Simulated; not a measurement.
Program: an electronic-structure code.

The input (input.yaml):

```yaml
crystal:
  lattice:
    - [6.00574, 0.0, 0.0]
    - [0.0, 8.493399, 0.0]
    - [0.0, 0.0, 15.504305]
  atoms:
    - { symbol: Cu, position: [-0.05937293, 0.13056383, 0.15241297] }
    - { symbol: Cu, position: [0.75, 0.375, 0.0644982] }
    - { symbol: Cu, position: [0.25, 0.375, 0.0644982] }
    - { symbol: Cu, position: [0.51257008, 0.08965971, 0.13786157] }
    - { symbol: O, position: [0.5, 0.25, 0.0644982] }
    - { symbol: O, position: [0.0, 0.0, 0.0644982] }
    - { symbol: Cu, position: [0.28390598, 0.17664346, 0.25046268] }
    - { symbol: Cu, position: [0.07068126, 0.39378661, 0.23330376] }
    - { symbol: Cu, position: [0.58336123, 0.37100903, 0.23992159] }
    - { symbol: Cu, position: [-0.06066052, 0.09971558, 0.31843029] }
    - { symbol: O, position: [-0.16315504, 0.25473761, 0.24584804] }
    - { symbol: O, position: [0.47501267, 0.00387411, 0.25088658] }
    - { symbol: Cu, position: [-0.00068551, 0.65379211, 0.14139328] }
    - { symbol: Cu, position: [0.75, 0.875, 0.0644982] }
    - { symbol: Cu, position: [0.25, 0.875, 0.0644982] }
    - { symbol: Cu, position: [0.43883444, 0.60895706, 0.14626454] }
    - { symbol: O, position: [0.5, 0.75, 0.0644982] }
    - { symbol: O, position: [0.0, 0.5, 0.0644982] }
    - { symbol: Cu, position: [0.44559983, 0.6804203, 0.29786183] }
    - { symbol: Cu, position: [0.22449728, 0.8854021, 0.23761291] }
    - { symbol: Cu, position: [0.71665668, 0.8799523, 0.24532135] }
    - { symbol: Cu, position: [-0.19875224, 0.59214188, 0.27087174] }
    - { symbol: O, position: [-0.02451471, 0.76779965, 0.24399875] }
    - { symbol: O, position: [0.33616023, 0.49575179, 0.24565445] }
    - { symbol: P, position: [0.04424993, 0.95293158, 0.42036618] }
    - { symbol: H, position: [0.27719247, 0.9474853, 0.43731487] }
    - { symbol: H, position: [-0.03253259, 0.97237045, 0.50709121] }
    - { symbol: H, position: [4.026e-05, 0.7893362, 0.40955912] }
basis:
  ecutwfc: 420.0
kpoints:
  mp_grid: { grid: [2, 2, 1] }
hamiltonian:
  xc: lda
  pseudopotentials: { kind: paw, paw: { folder: soft_1 } }
scf:
  occupations: { method: gaussian, width: 0.05 }
  lower_state_search: "off"
  max_iter: 86
neb:
  images: 3
  f_tol: 0.05
  max_iterations: 8
  order_check: false
  max_displacement: 0.5
  optimiser: fire
  constraints: [{ sites: [1, 2, 4, 5, 13, 14, 16, 17] }]
  final_atoms:
    - { symbol: Cu, position: [-0.05937293, 0.13056383, 0.15241297] }
    - { symbol: Cu, position: [0.75, 0.375, 0.0644982] }
    - { symbol: Cu, position: [0.25, 0.375, 0.0644982] }
    - { symbol: Cu, position: [0.51257008, 0.08965971, 0.13786157] }
    - { symbol: O, position: [0.5, 0.25, 0.0644982] }
    - { symbol: O, position: [0.0, 0.0, 0.0644982] }
    - { symbol: Cu, position: [0.28390598, 0.17664346, 0.25046268] }
    - { symbol: Cu, position: [0.07068126, 0.39378661, 0.23330376] }
    - { symbol: Cu, position: [0.58336123, 0.37100903, 0.23992159] }
    - { symbol: Cu, position: [-0.06066052, 0.09971558, 0.31843029] }
    - { symbol: O, position: [-0.16315504, 0.25473761, 0.24584804] }
    - { symbol: O, position: [0.47501267, 0.00387411, 0.25088658] }
    - { symbol: Cu, position: [-0.00068551, 0.65379211, 0.14139328] }
    - { symbol: Cu, position: [0.75, 0.875, 0.0644982] }
    - { symbol: Cu, position: [0.25, 0.875, 0.0644982] }
    - { symbol: Cu, position: [0.43883444, 0.60895706, 0.14626454] }
    - { symbol: O, position: [0.5, 0.75, 0.0644982] }
    - { symbol: O, position: [0.0, 0.5, 0.0644982] }
    - { symbol: Cu, position: [0.44559983, 0.6804203, 0.29786183] }
    - { symbol: Cu, position: [0.22449728, 0.8854021, 0.23761291] }
    - { symbol: Cu, position: [0.71665668, 0.8799523, 0.24532135] }
    - { symbol: Cu, position: [-0.19875224, 0.59214188, 0.27087174] }
    - { symbol: O, position: [-0.02451471, 0.76779965, 0.24399875] }
    - { symbol: O, position: [0.33616023, 0.49575179, 0.24565445] }
    - { symbol: P, position: [0.04424993, 0.95293158, 0.42036618] }
    - { symbol: H, position: [0.27719247, 0.9474853, 0.43731487] }
    - { symbol: H, position: [-0.03253259, 0.97237045, 0.50709121] }
    - { symbol: H, position: [4.026e-05, 0.7893362, 0.40955912] }
```

Run as:

```bash
$ dft run input.yaml --threads 4 --pin off --max-ram 10240MiB --backend cpu --events-out ev --progress --plain --runs-dir out
```

Q: What happens when this is run?

A: The program refused the input.

```
Error: invalid value for `neb.final_atoms`: is identical to crystal.atoms — the two endpoints must differ for a path to exist
```

Time and hardware: a run of the LDA path search behind this (28 atoms in its input) lasted 0.03 s of wall time on 4 threads of Intel Xeon Platinum 8259CL (Skylake/Cascade Lake). The host was shared, so the time is rough. The program was a development build.
